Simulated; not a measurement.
Runs of the program on BIr. Symmetry: P-6m2, No. 187, hexagonal system. The conventional cell has a = 3.042 Å, b = 3.042 Å, c = 2.703 Å, α = 90.00°, β = 90.00°, γ = 120.00°. Ir (site symmetry -6m2) is surrounded by 6 B at 2.22 Å. Around B (site symmetry -6m2) lie 6 Ir at 2.22 Å. The cell comes from a database or a generator and needn't be the stable form of this composition.

| task | level | U | cell | k mesh | cutoff (eV) | points for each segment of the path | hubbard projectors | double counting | mesh quality | gap on the mesh (eV) | pressure (GPa) | V0 of scaled cells (Å³/atom) | relaxed volume (Å³/atom) | B0 (GPa) |
| --- | --- | --- | --- | --- | --- | --- | --- | --- | --- | --- | --- | --- | --- | --- |
| band structure | r2SCAN | - | as given | 10 × 10 × 10 | 500 | 14 | - | - | not flagged | none | -2.1 | - | - | - |
| relaxation of cell and atoms | LDA | - | relaxed | 10 × 10 × 10 | 420 | - | - | - | not flagged | none | 0.0 | - | (b) | - |
| band structure | PBEsol | - | as given | 10 × 10 × 10 | 420 | 14 | - | - | not flagged | none | -5.5 | - | - | - |
| equation of state | HSE06 | - | as given | 6 × 6 × 6 | 420 | - | - | - | coarse | - | - | (a) | - | 343 |
| relaxation of cell and atoms | PBEsol | - | relaxed | 10 × 10 × 10 | 420 | - | - | - | not flagged | none | 0.0 | - | 10.63 | - |
| relaxation of cell and atoms | PBEsol+U | Ir d U = 1 eV | relaxed | 10 × 10 × 10 | 420 | - | ortho-atomic (the default) | fll (the default) | not flagged | none | 0.0 | - | 10.63 | - |
| equation of state | LDA | - | as given | 10 × 10 × 10 | 420 | - | - | - | not flagged | - | - | 10.48 | - | 349 |
| relaxation of cell and atoms | PBEsol+U | Ir d U = 3 eV | relaxed | 10 × 10 × 10 | 420 | - | ortho-atomic (the default) | fll (the default) | not flagged | none | 0.0 | - | 10.63 | - |

Alike in all rows: potentials or basis built-in PAW; no spin polarisation; smearing fermi-dirac 0.05 eV.

Estimate the missing entries.

(a) 10.64; (b) 10.46.

Caveats: some runs use coarse meshes; the PAW data sets come from PBE, with cores solved anew for the run's functional, which leaves a small shift of forces and pressure; the plane-wave basis is chosen anew once the cell has moved, so the energies of steps on either side of that aren't comparable (some runs); the cell was scaled at fixed shape and fractional positions, which overstates the stiffness of a crystal with free parameters, most of all of layers and chains (some runs); U without spin polarisation on a metal has little footing (some runs); the U is typed as a test and isn't derived for this compound (some runs).

A k mesh can miss the band edges, and the runs leave out spin-orbit coupling on Ir.

A gap of «none» marks a metal or a gap under the smearing width.

Not every run made on this cell is shown here.

Wall-clock times with 2 atoms in the input: PBEsol band structure, 3.5 s; r2SCAN band structure, 4.8 s; PBEsol cell relaxation, 7.8 s; PBEsol+U cell relaxation (2 runs), 10 s each; LDA equation of state, 10 s; LDA cell relaxation, 12 s; HSE06 equation of state, 2.8 min. They ran on 2 threads of various AMD EPYC, Arm Neoverse and Intel Xeon processors. The times give a sense of scale, and aren't a controlled comparison. The hosts were shared, so the times are rough. The program was a development build.
